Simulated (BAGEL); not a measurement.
# CH2Br2 (dibromomethane) at HF/6-31G(d) (density fitting with cc-pvqz-jkfit, spherical functions)

What is the vertical ionisation energy of CH2Br2 (dibromomethane) at HF/6-31G* (density fitting with cc-pvqz-jkfit, spherical functions)? 

Program for the calculation: BAGEL 1.2.2.

**Experimental background.**

NIST CCCBDB quotes, for the gas: dipole moment 1.43 D.

The runs below are set against these values where they give the same quantity.

### 1 The system as given

The species is CH2Br2 (5 atoms), meant as a singlet with charge 0. As SMILES, `BrCBr`. Geometry: relaxed at PBE0-D4/def2-TZVP.

Bond lengths: Br1–C2 1.922 Å, C2–Br3 1.922 Å, C2–H4 1.084 Å, C2–H5 1.084 Å. Angles: Br1–C2–Br3 113.8°, Br1–C2–H4 107.8°, Br1–C2–H5 107.8°, Br3–C2–H4 107.8°, Br3–C2–H5 107.8°, H4–C2–H5 112.1°.

### 2 The energy at HF/6-31G(d) (density fitting with cc-pvqz-jkfit, spherical functions)

Input file job.json:

```json
{ "bagel": [

{
  "title": "molecule",
  "basis": "6-31gs.json",
  "df_basis": "cc-pvqz-jkfit",
  "angstrom": true,
  "geometry": [
    { "atom": "Br", "xyz": [      -0.582370,      -0.873340,       1.500320 ] },
    { "atom": "C", "xyz": [      -0.105050,       0.124070,      -0.071970 ] },
    { "atom": "Br", "xyz": [       1.613500,      -0.344140,      -0.794330 ] },
    { "atom": "H", "xyz": [      -0.075830,       1.173320,       0.198040 ] },
    { "atom": "H", "xyz": [      -0.850250,      -0.079900,      -0.832070 ] }
  ]
},

{
  "title": "hf"
},

{
  "title": "print",
  "file": "orbitals.molden",
  "orbitals": true
}

]}
```

The basis set 6-31G* is read from a file made from the Basis Set Exchange's data (not shown).

Command:

```
$ BAGEL_NUM_THREADS=1 BAGEL job.json > job.out
```

Output:

```text
* using 1 threads per process

  ===============================================================
  ===============================================================

  *** Geometry ***

  { "atom" : "Br", "xyz" : [     -1.100520,     -1.650373,      2.835194 ] },
  { "atom" : "C", "xyz" : [     -0.198516,      0.234458,     -0.136004 ] },
  { "atom" : "Br", "xyz" : [      3.049073,     -0.650330,     -1.501066 ] },
  { "atom" : "H", "xyz" : [     -0.143298,      2.217253,      0.374241 ] },
  { "atom" : "H", "xyz" : [     -1.606740,     -0.150989,     -1.572384 ] },

  Number of auxiliary basis functions:      644

  Since a DF basis is specified, we compute 2- and 3-index integrals:
    o Being stored without compression. Storage requirement is 0.035 GB

  Number of basis functions:       82
  Number of electrons      :       78

    * METHOD: MOLECULE                             0.52

  *** RHF ***

  === Nuclear Repulsion ===
   353.0052805864

      * DIIS with orbital gradients will be used.

  === RHF iteration (6-31gs.json) ===
      0      -5183.17988122          0.00773575           0.18
      1      -5183.21392213          0.00403335           0.16
      2      -5183.22223823          0.00107949           0.16
      3      -5183.22321897          0.00019782           0.16
      4      -5183.22326442          0.00007754           0.16
      5      -5183.22327229          0.00002161           0.16
      6      -5183.22327308          0.00000499           0.17
      7      -5183.22327313          0.00000180           0.17
      8      -5183.22327314          0.00000038           0.17
      9      -5183.22327314          0.00000013           0.17
     10      -5183.22327314          0.00000004           0.17
     11      -5183.22327314          0.00000001           0.17
    * SCF iteration converged.

    * Permanent dipole moment:
           (    0.413921,    -0.488842,     0.283542) a.u.

    * METHOD: HF                                   2.30

    * METHOD: PRINT                                0.02

  ===============================================================
```

Wall time 3 s (1 thread of Arm Neoverse V1, shared host); peak memory 0.17 GiB.

### 3 The doublet cation

Input file job.json:

```json
{ "bagel" : [

{
  "title" : "molecule",
  "basis" : "6-31gs.json",
  "df_basis" : "cc-pvqz-jkfit",
  "angstrom" : true,
  "geometry" : [
    { "atom" : "Br", "xyz" : [   -0.582370,   -0.873340,    1.500320 ] },
    { "atom" : "C", "xyz" : [   -0.105050,    0.124070,   -0.071970 ] },
    { "atom" : "Br", "xyz" : [    1.613500,   -0.344140,   -0.794330 ] },
    { "atom" : "H", "xyz" : [   -0.075830,    1.173320,    0.198040 ] },
    { "atom" : "H", "xyz" : [   -0.850250,   -0.079900,   -0.832070 ] }
  ]
},
{ "title" : "uhf", "charge" : 1, "nopen" : 1 },
{ "title" : "print", "file" : "orbitals.molden", "orbitals" : true }

]}
```

The basis set 6-31G* is read from a file made from the Basis Set Exchange's data (not shown).

Command:

```
$ BAGEL_NUM_THREADS=1 BAGEL job.json > job.out
```

Output:

```text
* using 1 threads per process

  ===============================================================
  ===============================================================

  *** Geometry ***

  { "atom" : "Br", "xyz" : [     -1.100520,     -1.650373,      2.835194 ] },
  { "atom" : "C", "xyz" : [     -0.198516,      0.234458,     -0.136004 ] },
  { "atom" : "Br", "xyz" : [      3.049073,     -0.650330,     -1.501066 ] },
  { "atom" : "H", "xyz" : [     -0.143298,      2.217253,      0.374241 ] },
  { "atom" : "H", "xyz" : [     -1.606740,     -0.150989,     -1.572384 ] },

  Number of auxiliary basis functions:      644

  Since a DF basis is specified, we compute 2- and 3-index integrals:
    o Being stored without compression. Storage requirement is 0.035 GB

  Number of basis functions:       82
  Number of electrons      :       78

    * METHOD: MOLECULE                             0.53

  *** Open-shell HF ***

  === Nuclear Repulsion ===
   353.0052805864

      * DIIS with orbital gradients will be used.

  === UHF iteration (6-31gs.json) ===
      0      -5182.74326823          0.02011720           0.36
      1      -5182.80041424          0.01308299           0.37
      2      -5182.81656452          0.00904203           0.37
      3      -5182.82828087          0.00102006           0.34
      4      -5182.82911711          0.00037128           0.32
      5      -5182.82923428          0.00016751           0.33
      6      -5182.82927311          0.00004059           0.37
      7      -5182.82927661          0.00001133           0.38
      8      -5182.82927773          0.00000325           0.37
      9      -5182.82927805          0.00000389           0.35
     10      -5182.82927806          0.00000394           0.35
     11      -5182.82927805          0.00000387           0.34
     12      -5182.82927805          0.00000368           0.37
     13      -5182.82927812          0.00000241           0.33
     14      -5182.82927831          0.00000115           0.32
     15      -5182.82927845          0.00000048           0.33
     16      -5182.82927848          0.00000020           0.31
     17      -5182.82927852          0.00000012           0.33
     18      -5182.82927853          0.00000009           0.33
     19      -5182.82927854          0.00000006           0.33
     20      -5182.82927854          0.00000006           0.32
     21      -5182.82927854          0.00000005           0.32
     22      -5182.82927854          0.00000005           0.33
     23      -5182.82927854          0.00000002           0.34
     24      -5182.82927854          0.00000001           0.32
     25      -5182.82927854          0.00000001           0.34
     26      -5182.82927854          0.00000001           0.34
    * SCF iteration converged.

    * S^2 (UHF) is 0.7606

    * Permanent dipole moment:
           (    0.478885,    -0.565644,     0.328139) a.u.

    * METHOD: UHF                                  9.52

    * METHOD: PRINT                                0.02

  ===============================================================
```

It took 10 s on 1 thread of Arm Neoverse V1, shared host; peak memory 0.17 GiB.

### 4 Results

Level: HF/6-31G* (density fitting with cc-pvqz-jkfit, spherical functions).

```
                                          quantity           value
                      singlet CH2Br2: total energy  -5183.22327 Eh
                     singlet CH2Br2: dipole moment          1.78 D
                       singlet CH2Br2: HOMO energy       -11.06 eV
                       singlet CH2Br2: LUMO energy         2.87 eV
                     singlet CH2Br2: HOMO–LUMO gap        13.92 eV
                      doublet cation: total energy  -5182.82928 Eh
                              doublet cation: ⟨S²⟩           0.761
vertical ionisation energy (to the doublet cation)       10.721 eV
```

What this shows: Removing an electron at fixed nuclei costs 10.72 eV (247 kcal/mol). −ε(HOMO) before ionisation, 11.06 eV, is 0.34 eV above this ionisation energy. At HF/6-31G*: The measured dipole moment is 1.43 D (NIST CCCBDB); the computed value is 0.35 D (25 %) too high.
